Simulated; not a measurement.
# ZrCu: ab initio molecular dynamics

This session takes ZrCu and sets out to relax the cell and run short molecular dynamics at set temperatures.

Program: an electronic-structure code. Level of theory: DFT PBEsol, scalar-relativistic, plane waves, PAW. These are calculated values, not measurements.

## 1. Starting point

The structure is monoclinic, space group P2_1/m (No. 11). Conventional cell: a = 3.242 Å, b = 4.138 Å, c = 5.510 Å, α = 90.00°, β = 105.91°, γ = 90.00°. Zr (site symmetry m) has 7 Cu at 2.76 to 2.95 Å as nearest neighbours. Cu (site symmetry m) has 2 Cu at 2.53 Å and 7 Zr at 2.76 to 2.95 Å as nearest neighbours.

As a file:

```
CELL_PARAMETERS angstrom
3.24219 0.00000 0.00000
0.00000 4.13822 0.00000
-1.51036 0.00000 5.29850
ATOMIC_POSITIONS crystal
Zr 0.35260 0.75000 0.19368
Zr 0.64740 0.25000 0.80632
Cu 0.05922 0.75000 0.63770
Cu 0.94078 0.25000 0.36230
```

The structure comes from the Materials Project (structure only).

## 2. Probe: one point at the start

input.yaml reads:

```yaml
crystal:
  lattice:
    - [3.242189, 0.0, 0.0]
    - [0.0, 4.138216, 0.0]
    - [-1.510362, 0.0, 5.298499]
  atoms:
    - { symbol: Zr, position: [0.352598, 0.75, 0.193675] }
    - { symbol: Zr, position: [0.647402, 0.25, 0.806325] }
    - { symbol: Cu, position: [0.059217, 0.75, 0.637697] }
    - { symbol: Cu, position: [0.940783, 0.25, 0.362303] }
basis:
  ecutwfc: 420
kpoints:
  mp_grid: { grid: [6, 4, 4] }
hamiltonian:
  xc: pbesol
scf:
  occupations: { method: gaussian, width: 0.1 }
output:
  forces: true
  stress: true
  eigenvalues: true
```

Command:

```bash
> dft run input.yaml --threads 4 --pin off --max-ram 9216MiB --backend cpu --events-out ev --progress --plain --runs-dir out
```

The program printed, shortened:

```text
[...]
SCF converged after 7 iterations
Free energy (F): -21435.332729 eV
[...]
E sigma→0 (E₀):  -21435.319040 eV
Entropy (-TS):   -0.027377 eV (-6.844 meV/atom)
Fermi energy:    14.546062 eV
[...]
--- Forces (eV/Å), atoms counted from 1 ---
  atom   1  Zr    -0.02286848    -0.00000000     0.05776764
  atom   2  Zr     0.02286848     0.00000000    -0.05776764
  atom   3  Cu     0.09775475     0.00000000     0.03214151
  atom   4  Cu    -0.09775475    -0.00000000    -0.03214151
[...]
--- Stress (GPa, compression-positive) ---
       -5.392693       0.000000       0.254299
        0.000000      -6.558658      -0.000000
        0.254299      -0.000000      -5.860602
  P = ⅓ Tr σ = -5.9373 GPa (-59.373 kbar)
--- Band table (eV; the first three rows and the last of 42) ---
[...]
```

Run time: 1.6 s. Hardware: 4 threads of Intel Xeon Platinum 8488C (Sapphire Rapids), shared host; peak memory 0.49 GiB.

From the probe: pressure -5.9 GPa, largest force 0.10 eV/Å, gap on this mesh none (metal). The gap decides the next run's mesh: 14×10×8 points.

## 3. Full relaxation

Changes to input.yaml since step 2:

```diff
@@ -13,3 +13,3 @@
 kpoints:
-  mp_grid: { grid: [6, 4, 4] }
+  mp_grid: { grid: [14, 10, 8] }
 hamiltonian:
@@ -22 +22,10 @@
   eigenvalues: true
+  write_density: true
+  write_potential: true
+  elf: true
+  volumetric_format: npy
+relax:
+  adjacent_minimum: "off"
+  f_tol: 0.005
+  max_steps: 80
+  cell: { stress_tol: 0.05 }
```

Command:

```bash
> dft run input.yaml --threads 4 --pin off --max-ram 9216MiB --backend cpu --events-out ev --progress --plain --runs-dir out
```

The program printed:

```text
Warning: RAYON_NUM_THREADS=4 ignored (pool sized by the plan → 4); use --threads N
Engine: dft, x86_64-unknown-linux-gnu
Pseudopotentials: kind: paw
Pseudopotential: Zr, paw, valence charge 12, recommended cutoff 420 eV (normal), Zr.paw
Pseudopotential: Cu, paw, valence charge 19, recommended cutoff 420 eV (normal), Cu.paw
Functional definition: PBEsol
  exchange = pbesol_x
  correlation = pbesol_c
Crystal: 4 atoms, lattice volume = 71.089 Å³
Basis set: ecut = 420 eV, 1389 PW (Γ), exchange–correlation on 48×60×80 points (8 copies of the dense FFT grid, shifted against one another)
Bands: 38, of which v1, the nominal top of the filled ones, is band 31 counted from 1 (30 counted from 0)
Symmetry: 4 space group operations
Space group: P21/m (ITA 11), of the structure as read, at distance tolerance 4.1e-5 Å
k-points: 348 of 1120
Non-local potential: Zr, projectors of the file, l = 0: 3, l = 1: 2, l = 2: 2, l = 3: 2
Non-local potential: Cu, projectors of the file, l = 0: 3, l = 1: 2, l = 2: 3, l = 3: 1
PAW form: soft (Blöchl's): semilocal exchange-correlation on the pseudo side does not see the compensation charge
PAW frozen core: Zr, regenerated for the run's functional, and the local potential with it (the file was generated under x = pbe(κ = 0.804, μ = 0.2195149727645171), c = pbe(β = 0.06672455060314922))
PAW frozen core: Cu, regenerated for the run's functional, and the local potential with it (the file was generated under x = pbe(κ = 0.804, μ = 0.2195149727645171), c = pbe(β = 0.06672455060314922))
PAW one-centre angular grid: Zr, 590 points (default); XC on 64 Gauss nodes
PAW one-centre angular grid: Cu, 590 points (default); XC on 64 Gauss nodes
Initial density: superposition of atomic densities (neutral atoms: chi_scale 0, normalization atom), corrected by the library's trained network
Initial wavefunctions: pseudopotential atomic-orbital guess
Functional: x = pbesol(κ = 0.804, μ = 0.12345679012345678), c = pbesol(β = 0.046)
SCF iter   1: F=—  HF=-21435.344202 eV  |F-HF|=—  |Δ(HF+E_count)|=         —  Δρ=1.51e-2  dr2=1.03e-1  ethr=1.77e-3  ⟨swp⟩=4.7  Hψ=41692  notcnv=0
preconditioner: auto → Kerker (q_TF=auto, 2.667 Å⁻¹)  [metal: Δε(μ)=0.005 eV  Ē_g=11.850 eV  σ=0.100 eV  W_gap=0.03  n_scr=26 (ndim 8)  ℏωp=28.5 eV  f_vac=0.000  D(μ)=3.83/eV (n_scr^D=40)]
SCF iter   2: F=—  HF=-21435.330211 eV  |F-HF|=—  |Δ(HF+E_count)|=   1.40e-2  Δρ=2.41e-3  dr2=3.76e-3  ethr=1.65e-4  ⟨swp⟩=2.0  Hψ=22105  notcnv=0  defer=89
SCF iter   3: F=—  HF=-21435.329345 eV  |F-HF|=—  |Δ(HF+E_count)|=   8.66e-4  Δρ=1.95e-3  dr2=2.61e-3  ethr=6.06e-6  ⟨swp⟩=2.4  Hψ=19300  notcnv=0  defer=89
SCF iter   4: F=—  HF=-21435.328910 eV  |F-HF|=—  |Δ(HF+E_count)|=   4.35e-4  Δρ=3.10e-4  dr2=8.44e-5  ethr=4.21e-6  ⟨swp⟩=2.1  Hψ=17323  notcnv=0  defer=89
SCF iter   5: F=—  HF=-21435.328906 eV  |F-HF|=—  |Δ(HF+E_count)|=   4.31e-6  Δρ=8.75e-5  dr2=6.72e-6  ethr=1.36e-7  ⟨swp⟩=2.0  Hψ=18344  notcnv=0  defer=89
SCF iter   6: F=—  HF=-21435.328908 eV  |F-HF|=—  |Δ(HF+E_count)|=   2.60e-6  Δρ=1.60e-5  dr2=2.93e-7  ethr=1.08e-8  ⟨swp⟩=2.0  Hψ=18090  notcnv=0  defer=89
SCF iter   7: F=-21435.328908 eV  HF=-21435.328908 eV  |F-HF|=4.56e-9  |Δ(HF+E_count)|=   2.70e-8  Δρ=4.61e-6  dr2=1.49e-8  ethr=1.61e-10  ⟨swp⟩=10.1  Hψ=83043  notcnv=0
SCF 1 converged in 7 iterations: F = -21435.328908 eV  dr2 = 1.49e-8
relax step   1: F+E_penalty+E_count = -21435.32890841 eV  Δ(F+E_penalty+E_count) = +0.000e0 eV  max|allowed force component| = 1.455e-1 eV/Å  Δτ_max = 0.0000 Å  P = -5.974 GPa  Ω = 71.089 Å³  (7 SCF iters, dr2 threshold 1.00e-7 eV, accepted)
Crystal: 4 atoms, lattice volume = 63.746 Å³
Basis set: ecut = 420 eV, 1241 PW (Γ), exchange–correlation on 48×60×80 points (8 copies of the dense FFT grid, shifted against one another)
Initial density: handed on by an earlier stage of this run
Initial wavefunctions: those handed on with the density
SCF iter   1: F=—  HF=-21435.692716 eV  |F-HF|=—  |Δ(HF+E_count)|=         —  Δρ=7.59e-2  dr2=3.55e0  ethr=3.10e-3  ⟨swp⟩=4.3  Hψ=42108  notcnv=0
preconditioner: auto → Kerker (q_TF=auto, 2.716 Å⁻¹)  [metal: Δε(μ)=0.004 eV  Ē_g=11.959 eV  σ=0.100 eV  W_gap=0.03  n_scr=22 (ndim 8)  ℏωp=30.1 eV  f_vac=0.000  D(μ)=3.32/eV (n_scr^D=30)]
SCF iter   2: F=—  HF=-21435.378902 eV  |F-HF|=—  |Δ(HF+E_count)|=   3.14e-1  Δρ=2.14e-2  dr2=5.28e-1  ethr=3.10e-3  ⟨swp⟩=2.0  Hψ=17808  notcnv=0  defer=522
SCF iter   3: F=—  HF=-21435.301494 eV  |F-HF|=—  |Δ(HF+E_count)|=   7.74e-2  Δρ=1.26e-2  dr2=1.64e-1  ethr=8.52e-4  ⟨swp⟩=2.0  Hψ=14417  notcnv=0  defer=535
SCF iter   4: F=—  HF=-21435.282632 eV  |F-HF|=—  |Δ(HF+E_count)|=   1.89e-2  Δρ=2.00e-3  dr2=6.59e-3  ethr=2.64e-4  ⟨swp⟩=1.9  Hψ=15050  notcnv=0  defer=533
SCF iter   5: F=—  HF=-21435.282390 eV  |F-HF|=—  |Δ(HF+E_count)|=   2.41e-4  Δρ=7.95e-4  dr2=2.67e-4  ethr=1.06e-5  ⟨swp⟩=1.8  Hψ=17310  notcnv=0  defer=527
SCF iter   6: F=—  HF=-21435.282356 eV  |F-HF|=—  |Δ(HF+E_count)|=   3.47e-5  Δρ=1.54e-4  dr2=1.33e-5  ethr=4.31e-7  ⟨swp⟩=2.0  Hψ=16996  notcnv=0  defer=527
SCF iter   7: F=—  HF=-21435.282353 eV  |F-HF|=—  |Δ(HF+E_count)|=   2.58e-6  Δρ=5.09e-5  dr2=1.49e-6  ethr=2.14e-8  ⟨swp⟩=2.0  Hψ=20281  notcnv=0  defer=527
SCF iter   8: F=-21435.282353 eV  HF=-21435.282353 eV  |F-HF|=3.59e-8  |Δ(HF+E_count)|=   2.01e-7  Δρ=5.63e-6  dr2=2.18e-8  ethr=6.45e-10  ⟨swp⟩=12.5  Hψ=93264  notcnv=0
SCF 2 converged in 8 iterations: F = -21435.282353 eV  dr2 = 2.18e-8
relax step   2: F+E_penalty+E_count = -21435.28235293 eV  Δ(F+E_penalty+E_count) = +4.656e-2 eV  max|allowed force component| = 4.013e-1 eV/Å  Δτ_max = 0.0442 Å  P = +8.314 GPa  Ω = 63.746 Å³  energy of the carried Pulay correction = +1.741e-3 eV  (8 SCF iters, dr2 threshold 4.00e-7 eV, rejected (line search))
Crystal: 4 atoms, lattice volume = 68.037 Å³
Basis set: ecut = 420 eV, 1341 PW (Γ), exchange–correlation on 48×60×80 points (8 copies of the dense FFT grid, shifted against one another)
iter 1 solved again at ethr=1.84e-3 eV; its pass at ethr=3.10e-3 eV (dr2=1.14e0 eV) is discarded
SCF iter   1: F=—  HF=-21435.567139 eV  |F-HF|=—  |Δ(HF+E_count)|=         —  Δρ=3.72e-2  dr2=1.14e0  ethr=1.84e-3  ⟨swp⟩=1.0  Hψ=57780  notcnv=0
preconditioner: auto → Kerker (q_TF=auto, 2.686 Å⁻¹)  [metal: Δε(μ)=0.003 eV  Ē_g=12.315 eV  σ=0.100 eV  W_gap=0.02  n_scr=24 (ndim 8)  ℏωp=29.2 eV  f_vac=0.000  D(μ)=3.73/eV (n_scr^D=40)]
SCF iter   2: F=—  HF=-21435.440107 eV  |F-HF|=—  |Δ(HF+E_count)|=   1.27e-1  Δρ=7.48e-3  dr2=1.33e-1  ethr=1.84e-3  ⟨swp⟩=2.1  Hψ=19585  notcnv=0
SCF iter   3: F=—  HF=-21435.409705 eV  |F-HF|=—  |Δ(HF+E_count)|=   3.04e-2  Δρ=6.44e-3  dr2=7.01e-2  ethr=2.14e-4  ⟨swp⟩=2.0  Hψ=22260  notcnv=0  defer=228
SCF iter   4: F=—  HF=-21435.400847 eV  |F-HF|=—  |Δ(HF+E_count)|=   8.86e-3  Δρ=2.33e-3  dr2=2.15e-3  ethr=1.13e-4  ⟨swp⟩=2.0  Hψ=16297  notcnv=0  defer=228
SCF iter   5: F=—  HF=-21435.401364 eV  |F-HF|=—  |Δ(HF+E_count)|=   5.18e-4  Δρ=1.39e-3  dr2=1.38e-3  ethr=3.47e-6  ⟨swp⟩=2.0  Hψ=17926  notcnv=0  defer=228
SCF iter   6: F=—  HF=-21435.401331 eV  |F-HF|=—  |Δ(HF+E_count)|=   3.32e-5  Δρ=1.92e-4  dr2=3.32e-5  ethr=2.22e-6  ⟨swp⟩=2.0  Hψ=14120  notcnv=0  defer=228
SCF iter   7: F=—  HF=-21435.401329 eV  |F-HF|=—  |Δ(HF+E_count)|=   1.89e-6  Δρ=3.91e-5  dr2=1.44e-6  ethr=5.36e-8  ⟨swp⟩=2.0  Hψ=16217  notcnv=0  defer=228
SCF iter   8: F=—  HF=-21435.401327 eV  |F-HF|=—  |Δ(HF+E_count)|=   2.67e-6  Δρ=4.01e-6  dr2=1.47e-8  ethr=2.32e-9  ⟨swp⟩=2.1  Hψ=19680  notcnv=0  defer=228
SCF iter   9: F=—  HF=-21435.401327 eV  |F-HF|=—  |Δ(HF+E_count)|=   4.42e-9  Δρ=1.15e-6  dr2=1.01e-9  ethr=2.37e-11  ⟨swp⟩=2.1  Hψ=18965  notcnv=0  defer=228
SCF iter  10: F=-21435.401327 eV  HF=-21435.401327 eV  |F-HF|=1.09e-11  |Δ(HF+E_count)|=  1.75e-10  Δρ=2.07e-7  dr2=2.60e-11  ethr=1.00e-12  ⟨swp⟩=8.7  Hψ=73524  notcnv=0
SCF 3 converged in 10 iterations: F = -21435.401327 eV  dr2 = 2.60e-11
relax step   3: F+E_penalty+E_count = -21435.40132673 eV  Δ(F+E_penalty+E_count) = -7.242e-2 eV  max|allowed force component| = 6.525e-2 eV/Å  Δτ_max = 0.0271 Å  P = -0.810 GPa  Ω = 68.037 Å³  energy of the carried Pulay correction = +7.012e-4 eV  (10 SCF iters, accepted)
[... 10 lines left out ...]
relax step   4: F+E_penalty+E_count = -21435.40397813 eV  Δ(F+E_penalty+E_count) = -2.651e-3 eV  max|allowed force component| = 1.359e-2 eV/Å  Δτ_max = 0.0096 Å  P = -0.056 GPa  Ω = 67.662 Å³  energy of the carried Pulay correction = +7.897e-4 eV  (6 SCF iters, dr2 threshold 4.00e-7 eV, accepted)
[... 10 lines left out ...]
relax step   5: F+E_penalty+E_count = -21435.40403732 eV  Δ(F+E_penalty+E_count) = -5.918e-5 eV  max|allowed force component| = 1.914e-3 eV/Å  Δτ_max = 0.0035 Å  P = +0.014 GPa  Ω = 67.621 Å³  energy of the carried Pulay correction = +7.993e-4 eV  (6 SCF iters, dr2 threshold 4.63e-8 eV, accepted)
[... 11 lines left out ...]
relax step   6: F+E_penalty+E_count = -21435.40408263 eV  Δ(F+E_penalty+E_count) = -4.531e-5 eV  max|allowed force component| = 3.491e-3 eV/Å  Δτ_max = 0.0012 Å  P = +0.013 GPa  Ω = 67.629 Å³  energy of the carried Pulay correction = +7.975e-4 eV  (6 SCF iters, dr2 threshold 2.90e-8 eV, accepted)
Initial wavefunctions: pseudopotential atomic-orbital guess (no wavefunctions were taken with the density)
iter 1 solved again at ethr=1.28e-8 eV; its pass at ethr=3.10e-3 eV (dr2=7.94e-6 eV) is discarded
SCF iter   1: F=—  HF=-21435.403254 eV  |F-HF|=—  |Δ(HF+E_count)|=         —  Δρ=7.49e-5  dr2=4.43e-7  ethr=1.28e-8  ⟨swp⟩=3.3  Hψ=78422  notcnv=0
preconditioner: auto → Kerker (q_TF=auto, 2.689 Å⁻¹)  [metal: Δε(μ)=0.001 eV  Ē_g=12.090 eV  σ=0.100 eV  W_gap=0.01  n_scr=26 (ndim 8)  ℏωp=29.3 eV  f_vac=0.000  D(μ)=3.72/eV (n_scr^D=40)]
SCF iter   2: F=—  HF=-21435.403255 eV  |F-HF|=—  |Δ(HF+E_count)|=   9.77e-7  Δρ=4.55e-5  dr2=6.22e-7  ethr=7.14e-10  ⟨swp⟩=2.0  Hψ=23903  notcnv=0
SCF iter   3: F=—  HF=-21435.403255 eV  |F-HF|=—  |Δ(HF+E_count)|=   4.28e-8  Δρ=1.56e-5  dr2=5.35e-8  ethr=7.14e-10  ⟨swp⟩=1.0  Hψ=13227  notcnv=0
SCF iter   4: F=—  HF=-21435.403255 eV  |F-HF|=—  |Δ(HF+E_count)|=   8.08e-9  Δρ=6.32e-6  dr2=7.33e-9  ethr=8.63e-11  ⟨swp⟩=2.0  Hψ=17428  notcnv=0
SCF iter   5: F=—  HF=-21435.403255 eV  |F-HF|=—  |Δ(HF+E_count)|=   1.71e-9  Δρ=1.72e-6  dr2=4.49e-10  ethr=1.18e-11  ⟨swp⟩=1.3  Hψ=13599  notcnv=0
SCF iter   6: F=-21435.403255 eV  HF=-21435.403255 eV  |F-HF|=7.28e-12  |Δ(HF+E_count)|=  1.71e-10  Δρ=3.70e-7  dr2=1.83e-11  ethr=1.00e-12  ⟨swp⟩=4.2  Hψ=57807  notcnv=0
SCF 7 converged in 6 iterations: F = -21435.403255 eV  dr2 = 1.83e-11
relax step   7: F+E_penalty+E_count = -21435.40325509 eV  Δ(F+E_penalty+E_count) = +8.275e-4 eV  max|allowed force component| = 3.515e-3 eV/Å  Δτ_max = 0.0000 Å  P = +0.017 GPa  Ω = 67.629 Å³  stress off target by 3.16e-2 GPa  SCF on the basis re-selected at this cell (its energy is not comparable with the rows above)  (6 SCF iters)
basis re-selected at this cell: Δ(F+E_penalty+E_count) = +8.275e-4 eV, ΔP = +0.004 GPa vs the last step (what re-selecting the basis moved, of the pressure what is left beyond the Pulay correction that the steps carried, after the strain that the cell walked since its last selection, with what the two solves' SCF thresholds leave and, on support functions, any second-order correction that the steps lacked; it is no measure of the basis error at this ecutwfc). This SCF's stress stands 3.16e-2 GPa from its target on what of the cell is left free (relax.cell.stress_tol is 5.00e-2 GPa) and its largest allowed force component is 3.52e-3 eV/Å (relax.f_tol is 5.00e-3 eV/Å): within both
SCF converged after 6 iterations
Free energy (F): -21435.403255 eV
Harris-Foulkes:  -21435.403255 eV  (|F-HF|=7.28e-12)
Internal energy: -21435.384670 eV  (E = F + TS)
E sigma→0 (E₀):  -21435.393963 eV
Entropy (-TS):   -0.018585 eV (-4.646 meV/atom)
Fermi energy:    15.422554 eV
--- Per-component energies (eV) ---
  E_band       = -947.473295
  E_kinetic    = 1267.812819
  E_local      = -11218.955583  (includes V_loc(G=0)·N_el)
  E_nonlocal   = 931.897900
  E_hartree    = 4863.342812
  E_xc         = -501.375563
  E_vxc        = -614.628955  (∫ρ·V_xc dr)
  E_paw        = -9040.873107  (= ΣΔE_a)
  E_vpaw       = -1040.285921  (= ΣTr[D̂ρ^β])
  E_aug_tail   = 0.000542  (compensation charges beyond the density's cutoff)
  E_ewald      = -7737.978334
  E_core_change = 0.743845  (= ΣΔE_core)
  E_smearing   = -0.018585  (= −TS)
  E_closure    = -0.000000  (closes the sum)
  Σ components = -21435.403255   (vs F -21435.403255, Δ=0.00e0)
--- Forces (eV/Å), atoms counted from 1 ---
  atom   1  Zr     0.00351514     0.00000000    -0.00265957
  atom   2  Zr    -0.00351514     0.00000000     0.00265957
  atom   3  Cu    -0.00152238     0.00000000     0.00025715
  atom   4  Cu     0.00152238     0.00000000    -0.00025715
  max |Σ_I F_I| component: 4.88e-19 eV/Å
--- Stress (GPa, compression-positive) ---
        0.015672       0.000000      -0.018500
        0.000000       0.024603      -0.000000
       -0.018500      -0.000000       0.009996
  P = ⅓ Tr σ = 0.0168 GPa (0.168 kbar)
--- Band table (eV; the first three rows and the last of 348) ---
  k-point 0: bands = ["-97.4863", "-97.4801", "-55.0372", "-54.9937", "-54.9918", "-54.9740", "-54.9651", "-54.9588", "-33.1919", "-33.1177", "-11.4102", "-11.3798", "-11.1028", "-11.0740", "-11.0138", "-10.8995", "7.9922", "10.8599", "11.2049", "11.2490", "11.2743", "11.6890", "12.0986", "12.2683", "12.2935", "12.3644", "12.4104", "12.4385", "14.6479", "14.7524", "15.2009", "16.0848", "17.7765", "17.8475", "17.9449", "18.2896", "18.8681", "19.1095"]
  k-point 1: bands = ["-97.4863", "-97.4801", "-55.0372", "-54.9937", "-54.9918", "-54.9740", "-54.9651", "-54.9588", "-33.1909", "-33.1186", "-11.4013", "-11.3762", "-11.1067", "-11.0853", "-11.0149", "-10.8983", "8.0995", "10.9087", "11.1517", "11.2044", "11.2965", "11.6823", "12.0820", "12.2278", "12.3000", "12.3552", "12.4020", "12.4390", "14.5228", "14.7687", "15.2168", "16.1110", "17.3261", "17.6961", "18.2533", "18.2949", "18.7417", "19.4402"]
  k-point 2: bands = ["-97.4863", "-97.4801", "-55.0372", "-54.9937", "-54.9918", "-54.9740", "-54.9651", "-54.9588", "-33.1884", "-33.1211", "-11.3766", "-11.3669", "-11.1166", "-11.1158", "-11.0176", "-10.8954", "8.4035", "10.9295", "11.0329", "11.1341", "11.3517", "11.6669", "12.0428", "12.1105", "12.3153", "12.3333", "12.3817", "12.4401", "14.3087", "14.7744", "15.2609", "16.1596", "16.7163", "17.6286", "18.1696", "18.3077", "18.7395", "19.6017"]
  k-point 347: bands = ["-97.4831", "-97.4831", "-55.0230", "-55.0230", "-54.9749", "-54.9749", "-54.9651", "-54.9651", "-33.1028", "-33.1028", "-11.5478", "-11.5478", "-11.2018", "-11.2018", "-11.1492", "-11.1492", "10.8007", "10.8007", "11.2745", "11.2745", "11.8357", "11.8357", "12.1429", "12.1429", "12.5723", "12.5723", "13.0023", "13.0023", "14.4344", "14.4344", "15.0395", "15.0395", "15.7976", "15.7976", "18.6814", "18.6814", "20.0883", "20.0883"]
--- Relaxed structure (6 steps of the walk, 5 accepted, 1 SCFs on fresh bases) ---
  F+E_penalty+E_count = -21435.40325509 eV   max|allowed force component| = 3.515e-3 eV/Å   (the final SCF, on the basis selected at the relaxed cell)
  cell:  # Å, volume = 67.6285 Å³
    - [3.1950673174555146, -8.963458536331978e-36, -0.033850995486815826]
    - [-1.1700633866568383e-35, 4.077880143712173, -1.9237629088683058e-33]
    - [-1.5437310192165365, -2.4589766063766533e-33, 5.2069304964946435]
  atoms:
    - { symbol: Zr, position: [0.3480610541298959, 0.7500000000000001, 0.19654625842253654] }
    - { symbol: Zr, position: [0.6519389458701041, 0.25000000000000006, 0.8034537415774635] }
    - { symbol: Cu, position: [0.07009306509504759, 0.7500000000000001, 0.6397455440873943] }
    - { symbol: Cu, position: [0.9299069349049524, 0.25000000000000006, 0.36025445591260574] }
```

Wall time 93 s (4 threads of Intel Xeon Platinum 8488C (Sapphire Rapids), shared host); peak memory 1 GiB.

Step by step:

```csv
step,energy from step 1 (eV/cell),largest force component (eV/Å),pressure (GPa),volume (Å³)
1,0.0000,0.1455,-5.97,71.09
2,0.0466,0.4013,8.31,63.75
3,-0.0724,0.0653,-0.81,68.04
4,-0.0751,0.0136,-0.06,67.66
5,-0.0751,0.0019,0.01,67.62
6,-0.0752,0.0035,0.01,67.63
7,-0.0743,0.0035,0.02,67.63
```

Step 1 is the start. Step 7 repeats the geometry before it on a plane-wave basis chosen anew for that cell, so its energy need not be comparable with the rows above. Step 2 was tried and not accepted.

|  | before | after | change |
| --- | --- | --- | --- |
| a (Å) | 3.242 | 3.195 | -1.4 % |
| b (Å) | 4.138 | 4.078 | -1.5 % |
| c (Å) | 5.510 | 5.431 | -1.4 % |
| β (°) | 105.91 | 107.12 | +1.1 % |
| volume (Å³/atom) | 17.77 | 16.91 | -4.9 % |
| shortest distance (Å) | 2.532 | 2.502 | -1.2 % |
| space group (0.01 Å) | P2_1/m | Cmcm | changed |

The run keeps the 4 symmetry operations of the start, so it could not have lowered the symmetry.

Axes a, b and c in the maps are those of this run's conventional cell (a, b, c = 3.195, 10.381, 4.078 Å).

Density in a lattice plane of the grid's cell (edges 10.38 and 4.08 Å, at 0.250 of the third edge), which holds Zr and Cu.

Values in e/Å³, 6 rows by 12 columns:
```
 0.41  0.37 20.83  1.05  0.21  0.18  0.14  0.14  0.15  0.15  1.61  3.98
 0.41  0.37 20.85  1.05  0.20  0.18  0.14  0.14  0.15  0.15  1.61  3.98
 0.17  0.22  0.39  0.33  0.39  0.22  0.17  0.46  0.23  0.14  0.23  0.46
 0.14  0.18  0.20  1.05 20.85  0.37  0.41  3.98  1.61  0.15  0.15  0.14
 0.14  0.18  0.21  1.05 20.83  0.37  0.41  3.98  1.61  0.15  0.15  0.14
 0.17  0.22  0.38  0.33  0.38  0.22  0.17  0.46  0.23  0.14  0.23  0.46
```
Columns run along the first of these edges and rows up along the second, over one cell in 12 and 6 even steps from the bottom left corner. Atoms in the plane (fractional): Zr at (0.90, 0.75), Zr at (0.60, 0.25), Cu at (0.18, 0.75), Cu at (0.32, 0.25).

ELF in the same plane.

Values, 6 rows by 12 columns:
```
0.23 0.25 0.55 0.19 0.36 0.29 0.52 0.34 0.30 0.23 0.69 0.61
0.23 0.25 0.56 0.19 0.36 0.29 0.52 0.34 0.30 0.23 0.69 0.61
0.21 0.49 0.24 0.29 0.24 0.49 0.21 0.28 0.12 0.32 0.12 0.28
0.52 0.29 0.36 0.19 0.56 0.25 0.23 0.61 0.69 0.23 0.30 0.34
0.52 0.29 0.36 0.19 0.55 0.25 0.23 0.61 0.69 0.23 0.30 0.34
0.21 0.49 0.24 0.29 0.24 0.49 0.21 0.27 0.12 0.32 0.12 0.27
```
Columns run along the first of these edges and rows up along the second, over one cell in 12 and 6 even steps from the bottom left corner. Atoms in the plane (fractional): Zr at (0.90, 0.75), Zr at (0.60, 0.25), Cu at (0.18, 0.75), Cu at (0.32, 0.25).

Both are smooth fields of the valence electrons: close to the nuclei they are not physical.

Outside the cores ELF peaks at 0.56 between the atoms, 2.0 Å from Zr; 0.52 beside Cu, off the lines to its neighbours, 1.6 Å from Cu.

(Continued in part 2 of 2.)
